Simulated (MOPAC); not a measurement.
# PM6-ORG run of C7H14O (heptanal)

What is the adiabatic ionisation energy of C7H14O (heptanal) at PM6-ORG? 

The results are computed with MOPAC 23.2.5.

22 further runs of the same task are left out: 5 that didn't finish, 17 set aside as unsound or not needed.

**Measured values to compare with.**

From CRC Handbook of Chemistry and Physics, for the gas at 298.15 K: heat of formation -63 kcal/mol.

How close the calculation comes is told below.

## Step 1: The system as given

C7H14O has 22 atoms, charge 0, and is taken as a singlet. SMILES: `CCCCCCC=O`. All atoms were displaced at random from a relaxed shape. The run starts from this shape.

Some bond lengths: C1–C2 1.530 Å, C2–C3 1.527 Å, C3–C4 1.515 Å, C4–C5 1.492 Å, C5–C6 1.545 Å, C6–C7 1.497 Å, C7–O8 1.206 Å, C1–H9 1.081 Å, C1–H10 1.072 Å, C1–H11 1.107 Å, C2–H12 1.085 Å, C2–H13 1.084 Å, C3–H14 1.082 Å, C3–H15 1.097 Å, C4–H16 1.098 Å, C4–H17 1.118 Å. Some angles: C1–C2–C3 110.8°, C2–C3–C4 112.5°, C3–C4–C5 114.6°, C4–C5–C6 114.1°, C5–C6–C7 111.3°, C6–C7–O8 126.0°, C1–C2–H12 109.2°, C1–C2–H13 109.0°, C3–C2–H12 108.8°, C3–C2–H13 110.3°.

## Step 2: A geometry optimisation at PM6-ORG

Input file mol.mop:

```
PM6-ORG BONDS CYCLES=300 DISP GNORM=0.01 MULLIK THREADS=1 AUX(PRECISION=6)


C     -0.741163    -3.126624     0.354631
C     -0.091273    -2.060953    -0.529373
C     -0.490050    -0.659868    -0.070746
C      0.116216     0.426758    -0.934760
C     -0.324927     1.810787    -0.592552
C      0.143381     2.297144     0.796957
C      1.637177     2.305141     0.896122
O      2.288461     1.888374     1.821361
H     -1.818177    -3.068010     0.282684
H     -0.424863    -3.018462     1.372829
H     -0.452349    -4.135988     0.004095
H     -0.420165    -2.199533    -1.554415
H      0.985409    -2.176849    -0.488478
H     -0.189009    -0.523241     0.959503
H     -1.582524    -0.564509    -0.084867
H     -0.119927     0.224506    -1.987589
H      1.229572     0.375115    -0.843541
H      0.062651     2.545840    -1.341263
H     -1.402552     1.877815    -0.615565
H     -0.283165     1.654231     1.573348
H     -0.202262     3.301222     0.961650
H      2.123392     2.761547     0.010004
```

Launch:

```
$ mopac mol.mop
```

mol.out:

```text
MOPAC v23.2.5
PM6-ORG CALCULATION RESULTS
[...]
 *  GNORM      - EXIT WHEN GRADIENT NORM DROPS BELOW 0.010
[...]
           Empirical Formula: C7 H14 O  =    22 atoms
      MOLECULAR POINT GROUP   :   C1
[...]
 CYCLE:     1 TIME:   0.012 TIME LEFT:  2.00D  GRAD.:    81.475 HEAT: -63.75646
[...]
 CYCLE:   132 TIME:   0.004 TIME LEFT:  2.00D  GRAD.:     0.088 HEAT: -67.65257
[...]
     SCF FIELD WAS ACHIEVED
[...]
                              SUM =        -67.65257 KCAL/MOL = FINAL HEAT OF FORMATION
          TOTAL ENERGY            =      -1342.74694 EV
          ELECTRONIC ENERGY       =      -6534.18689 EV
          CORE-CORE REPULSION     =       5191.43996 EV
          COSMO AREA              =        177.12 SQUARE ANGSTROMS
          COSMO VOLUME            =        172.15 CUBIC ANGSTROMS
          GRADIENT NORM           =          0.08826          =       0.01882 PER ATOM
          IONIZATION POTENTIAL    =         10.604232 EV
          HOMO LUMO ENERGIES (EV) =        -10.604  0.887
          NO. OF FILLED LEVELS    =         24
          MOLECULAR WEIGHT        =        114.1870         POINT GROUP:  C1
[...]
              NET ATOMIC CHARGES AND DIPOLE CONTRIBUTIONS
  ATOM NO.   TYPE          CHARGE      No. of ELECS.   s-Pop       p-Pop
    1          C          -0.159348        4.1593     0.98066     3.17869
    2          C          -0.081943        4.0819     0.99953     3.08241
    3          C          -0.095527        4.0955     1.00459     3.09093
    4          C          -0.101446        4.1014     1.00482     3.09663
    5          C          -0.080540        4.0805     1.00053     3.08001
    6          C          -0.235269        4.2353     1.02450     3.21077
    7          C           0.540607        3.4594     1.05612     2.40327
    8          O          -0.534009        6.5340     1.91873     4.61528
    9          H           0.050045        0.9500     0.94995
   10          H           0.053119        0.9469     0.94688
   11          H           0.049886        0.9501     0.95011
   12          H           0.045225        0.9548     0.95477
[...]
 DIPOLE           X         Y         Z       TOTAL
 POINT-CHG.    -1.844    -0.388    -2.784     3.362
 HYBRID        -0.088     0.060     0.227     0.251
 SUM           -1.932    -0.328    -2.557     3.222
[...]
 * JOB ENDED NORMALLY *
[...]
```

It took 0.6 s on 1 thread of AMD EPYC 9R14 (Zen 4), shared host.

Steps, from the record of the run:

| step | energy from the first frame kept (eV) | largest force (eV/Å) |
| --- | --- | --- |
| 0 | 0.0000 | 1.6772 |
| 6 | -0.1502 | 0.3397 |
| 12 | -0.1590 | 0.0954 |
| 18 | -0.1607 | 0.0321 |
| 24 | -0.1616 | 0.0288 |
| 30 | -0.1623 | 0.0167 |
| 36 | -0.1637 | 0.0293 |
| 42 | -0.1653 | 0.0314 |
| 48 | -0.1666 | 0.0487 |
| 54 | -0.1682 | 0.0748 |
| 60 | -0.1683 | 0.1267 |
| 66 | -0.1687 | 0.0097 |
| 72 | -0.1688 | 0.0147 |
| 78 | -0.1688 | 0.0074 |
| 84 | -0.1689 | 0.0034 |
| 90 | -0.1689 | 0.0014 |
| 96 | -0.1688 | 0.0341 |
| 102 | -0.1689 | 0.0017 |
| 108 | -0.1689 | 0.0015 |
| 114 | -0.1689 | 0.0073 |
| 120 | -0.1689 | 0.0259 |
| 126 | -0.1689 | 0.0012 |
| 131 | -0.1690 | 0.0019 |

After the run. Some bond lengths: C1–C2 1.532 Å, C2–C3 1.537 Å, C3–C4 1.537 Å, C4–C5 1.537 Å, C5–C6 1.532 Å, C6–C7 1.513 Å, C7–O8 1.207 Å, C1–H9 1.095 Å, C1–H10 1.096 Å, C1–H11 1.095 Å, C2–H12 1.103 Å, C2–H13 1.103 Å, C3–H14 1.104 Å, C3–H15 1.104 Å, C4–H16 1.104 Å, C4–H17 1.103 Å. Some angles: C1–C2–C3 111.3°, C2–C3–C4 111.0°, C3–C4–C5 112.8°, C4–C5–C6 114.0°, C5–C6–C7 113.3°, C6–C7–O8 122.3°, C1–C2–H12 109.5°, C1–C2–H13 109.5°, C3–C2–H12 110.2°, C3–C2–H13 110.2°.

## Step 3: The doublet cation: a structure relaxation at PM6-ORG

Input file calc.mop:

```
PM6-ORG UHF DISP GNORM=0.05 CYCLES=300 DOUBLET CHARGE=1 AUX(PRECISION=6) THREADS=1
job C7H14O

C     -0.778834 1    -3.187120 1     0.300000 1
C     -0.165431 1    -2.103107 1    -0.591732 1
C     -0.501793 1    -0.696359 1    -0.070363 1
C      0.122047 1     0.385772 1    -0.966186 1
C     -0.303389 1     1.807877 1    -0.566585 1
C      0.201752 1     2.244982 1     0.812138 1
C      1.711223 1     2.290736 1     0.910030 1
O      2.286153 1     2.374998 1     1.967560 1
H     -1.871401 1    -3.114770 1     0.332015 1
H     -0.411179 1    -3.120120 1     1.330014 1
H     -0.527881 1    -4.185049 1    -0.073065 1
H     -0.532918 1    -2.224810 1    -1.624414 1
H      0.927957 1    -2.240733 1    -0.638595 1
H     -0.139404 1    -0.589440 1     0.967255 1
H     -1.596850 1    -0.563348 1    -0.026309 1
H     -0.178565 1     0.219861 1    -2.015393 1
H      1.221702 1     0.294798 1    -0.962165 1
H      0.050706 1     2.515573 1    -1.335784 1
H     -1.404187 1     1.885514 1    -0.581909 1
H     -0.212028 1     1.600700 1     1.608478 1
H     -0.193940 1     3.247155 1     1.054003 1
H      2.258200 1     2.251195 1    -0.047260 1
```

Launch:

```
$ mopac calc.mop
```

calc.out:

```text
MOPAC v23.2.5
PM6-ORG CALCULATION RESULTS
[...]
 *  GNORM      - EXIT WHEN GRADIENT NORM DROPS BELOW 0.050
[...]
           Empirical Formula: C7 H14 O  =    22 atoms
      MOLECULAR POINT GROUP   :   C1
[...]
 CYCLE:     1 TIME:   0.020 TIME LEFT:  2.00D  GRAD.:    32.657 HEAT:  163.1154
[...]
 CYCLE:   178 TIME:   0.008 TIME LEFT:  2.00D  GRAD.:     0.047 HEAT:  162.1982
[...]
     SCF FIELD WAS ACHIEVED
[...]
                              SUM =        162.19816 KCAL/MOL = FINAL HEAT OF FORMATION
          TOTAL ENERGY            =      -1332.77286 EV
          ELECTRONIC ENERGY       =      -6538.07952 EV
          CORE-CORE REPULSION     =       5205.30666 EV
          COSMO AREA              =        177.11 SQUARE ANGSTROMS
          COSMO VOLUME            =        172.75 CUBIC ANGSTROMS
          GRADIENT NORM           =          0.04690          =       0.01000 PER ATOM
          IONIZATION POTENTIAL    =         15.033337 EV
          ALPHA SOMO LUMO (EV)    =        -15.034 -6.953
          BETA  SOMO LUMO (EV)    =        -15.033 -9.290
          NO. OF ALPHA ELECTRONS  =         24
          NO. OF BETA  ELECTRONS  =         23
          MOLECULAR WEIGHT        =        114.1870         POINT GROUP:  C1
[...]
              NET ATOMIC CHARGES AND DIPOLE CONTRIBUTIONS
  ATOM NO.   TYPE          CHARGE      No. of ELECS.   s-Pop       p-Pop
    1          C          -0.155424        4.1554     0.97965     3.17577
    2          C          -0.081907        4.0819     0.99959     3.08231
    3          C          -0.103006        4.1030     1.00635     3.09666
    4          C          -0.111092        4.1111     1.00740     3.10369
    5          C          -0.104501        4.1045     1.00874     3.09576
    6          C          -0.091539        4.0915     1.04121     3.05032
    7          C           0.404855        3.5951     1.13982     2.45533
    8          O           0.068170        5.9318     1.91501     4.01682
    9          H           0.062103        0.9379     0.93790
   10          H           0.051127        0.9489     0.94887
   11          H           0.072704        0.9273     0.92730
   12          H           0.063135        0.9369     0.93687
[...]
 DIPOLE           X         Y         Z       TOTAL
 POINT-CHG.     3.269     7.236     1.432     8.069
 HYBRID         0.646     0.456     0.577     0.979
 SUM            3.915     7.692     2.009     8.862
[...]
                    (S**2)  =    0.773402
[...]
 * JOB ENDED NORMALLY *
[...]
```

Wall time 1.3 s (1 thread of AMD EPYC 9R14 (Zen 4), shared host).

Step by step:

| step | energy from the first frame kept (eV) | largest force (eV/Å) |
| --- | --- | --- |
| 0 | 0.0000 | 0.7564 |
| 8 | -0.0344 | 0.1838 |
| 16 | -0.0363 | 0.0648 |
| 24 | -0.0374 | 0.0377 |
| 32 | -0.0380 | 0.0200 |
| 40 | -0.0384 | 0.0115 |
| 48 | -0.0389 | 0.0083 |
| 56 | -0.0390 | 0.0059 |
| 64 | -0.0391 | 0.0033 |
| 72 | -0.0392 | 0.0026 |
| 80 | -0.0393 | 0.0068 |
| 88 | -0.0393 | 0.0212 |
| 96 | -0.0394 | 0.0055 |
| 104 | -0.0396 | 0.0042 |
| 112 | -0.0396 | 0.0141 |
| 120 | -0.0394 | 0.0400 |
| 128 | -0.0396 | 0.0190 |
| 136 | -0.0396 | 0.0257 |
| 144 | -0.0397 | 0.0036 |
| 152 | -0.0397 | 0.0090 |
| 160 | -0.0397 | 0.0057 |
| 168 | -0.0398 | 0.0018 |
| 176 | -0.0398 | 0.0018 |
| 177 | -0.0398 | 0.0013 |

After the run. Some bond lengths: C1–C2 1.531 Å, C2–C3 1.539 Å, C3–C4 1.537 Å, C4–C5 1.534 Å, C5–C6 1.527 Å, C6–C7 1.528 Å, C7–O8 1.206 Å, C1–H9 1.096 Å, C1–H10 1.096 Å, C1–H11 1.097 Å, C2–H12 1.104 Å, C2–H13 1.103 Å, C3–H14 1.103 Å, C3–H15 1.106 Å, C4–H16 1.108 Å, C4–H17 1.103 Å. Some angles: C1–C2–C3 111.1°, C2–C3–C4 110.8°, C3–C4–C5 113.5°, C4–C5–C6 114.6°, C5–C6–C7 112.2°, C6–C7–O8 125.3°, C1–C2–H12 109.5°, C1–C2–H13 109.7°, C3–C2–H12 110.0°, C3–C2–H13 110.2°.

## Step 4: Outcome

Level: PM6-ORG.

```
                                                               quantity           value
                                run 1, PM6-ORG: total energy at the end    -49.34504 Eh
                                          run 1, PM6-ORG: dipole moment          3.22 D
                                            run 1, PM6-ORG: HOMO energy       -10.60 eV
                                            run 1, PM6-ORG: LUMO energy         0.89 eV
                                          run 1, PM6-ORG: HOMO–LUMO gap        11.49 eV
                                      run 1, PM6-ORG: dispersion energy  -157.60 kJ/mol
                                      run 1, PM6-ORG: heat of formation  -67.7 kcal/mol
                                doublet cation: total energy at the end    -48.97850 Eh
                             doublet cation: HOMO energy (over α and β)       -15.03 eV
                             doublet cation: LUMO energy (over α and β)        -9.29 eV
                                      doublet cation: dispersion energy  -156.50 kJ/mol
                                      doublet cation: heat of formation  162.2 kcal/mol
                                                   doublet cation: ⟨S²⟩           0.773
adiabatic ionisation energy (to the doublet cation, no zero-point term)        9.967 eV
```

In words: The adiabatic ionisation energy (to the doublet cation, no zero-point term) is 9.97 eV (962 kJ/mol). The optimisation (run 1, PM6-ORG) took 131 steps and changed the energy by -0.169 eV. The measured heat of formation at 298 K is -63.0 kcal/mol (CRC Handbook of Chemistry and Physics); the method is off by -4.6 kcal/mol. The optimisation (doublet cation) took 177 steps and changed the energy by -0.040 eV.
